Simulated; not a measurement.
A first try at an equation of state with a fit of Ti3Be, space group I4/mmm, using the DFT code, driven from Python.

Script `eos_ti3be.py`:
```python
# -*- coding: utf-8 -*-
import dft
import numpy as np
from scipy.optimize import curve_fit

VECTORS = np.array([
    [-1.925215, 1.925215, 4.012994],
    [1.925215, -1.925215, 4.012994],
    [1.925215, 1.925215, -4.012994],
])
SITES = [
    ("Ti", (0.75, 0.25, 0.5)),
    ("Ti", (0.25, 0.75, 0.5)),
    ("Ti", (0.5, 0.5, 0.0)),
    ("Be", (0.0, 0.0, 0.0)),
]


def make_crystal(cell):
    crystal = dft.Crystal(lattice=dft.Lattice.of(cell))
    for symbol, position in SITES:
        crystal = crystal.atom(symbol, position)
    return crystal

def vinet(v, e0, v0, b0, b1):
    eta = (v / v0) ** (1 / 3)
    return e0 + 2 * b0 * v0 / (b1 - 1) ** 2 * (2 - (5 + 3 * b1 * (eta - 1) - 3 * eta) * np.exp(-1.5 * (b1 - 1) * (eta - 1)))

volumes, energies = [], []
for scale in np.linspace(0.9, 1.1, 9):
    cell = VECTORS * scale ** (1 / 3)
    base = make_crystal(cell).calculation()
    base = base.functional("LDA")
    base = base.pseudopotentials("paw")
    base = base.basis(19 * dft.Ha)
    base = base.occupations("cold", width=0.1)
    base = base.relax()
    base = base.elastic("clamped_ion")
    base = base.kpoints(8, 8, 8)
    report = base.run().report
    volumes.append(abs(np.linalg.det(cell)) / len(SITES))
    energies.append(report["free_energy_ev"] / len(SITES))
    print(f"V = {volumes[-1]:8.4f} A^3/atom  F = {energies[-1]:.5f} eV/atom")

guess = (min(energies), volumes[int(np.argmin(energies))], 0.5, 4.5)
(e0, v0, b0, b1), _ = curve_fit(vinet, np.array(volumes), np.array(energies), p0=guess, maxfev=20000)
print(f"Vinet fit: V0 = {v0:.4f} A^3/atom, B0 = {160.21766 * b0:.1f} GPa, B1 = {b1:.2f}")
print("largest residual", round(1000 * float(np.abs(vinet(np.array(volumes), e0, v0, b0, b1) - energies).max()), 3), "meV/atom")
```

```console
$ python eos_ti3be.py
Traceback (most recent call last):
  File "eos_ti3be.py", line 38, in <module>
    base = base.elastic("clamped_ion")
  ...
dft.errors.InputError: .elastic: this is already a relax run, and a run has one kind. Branch from the calculation before .relax(…) to get a elastic run with the same settings
```
(Library frames cut from the traceback.)

Why does it end like this?

The fault: two kinds of run are asked of one calculation. The change:

```diff
--- before
+++ after
@@ -36,4 +36,2 @@
     base = base.occupations("cold", width=0.1)
-    base = base.relax()
-    base = base.elastic("clamped_ion")
     base = base.kpoints(8, 8, 8)
```

The mended script runs so:

```console
$ python eos_ti3be.py
V =  13.3866 A^3/atom  F = -1859.80835 eV/atom
V =  13.7584 A^3/atom  F = -1859.81478 eV/atom
V =  14.1303 A^3/atom  F = -1859.81318 eV/atom
V =  14.5021 A^3/atom  F = -1859.80448 eV/atom
V =  14.8740 A^3/atom  F = -1859.78950 eV/atom
V =  15.2458 A^3/atom  F = -1859.76896 eV/atom
V =  15.6177 A^3/atom  F = -1859.74347 eV/atom
V =  15.9895 A^3/atom  F = -1859.71359 eV/atom
V =  16.3614 A^3/atom  F = -1859.67983 eV/atom
Vinet fit: V0 = 13.8650 A^3/atom, B0 = 124.1 GPa, B1 = 3.48
largest residual 0.014 meV/atom
```

Total energies depend on the potentials; only differences at equal settings carry meaning. Shape and fractional positions are held along the curve, so the bulk modulus is an upper value where they are free to relax. This cell is a computed structure, which may not be the phase found in nature. Wall time of the script: 14 s on 1 thread of AMD EPYC 9R45 96-Core Processor (Zen 5), with other jobs on the host, peak memory 0.53 GiB.
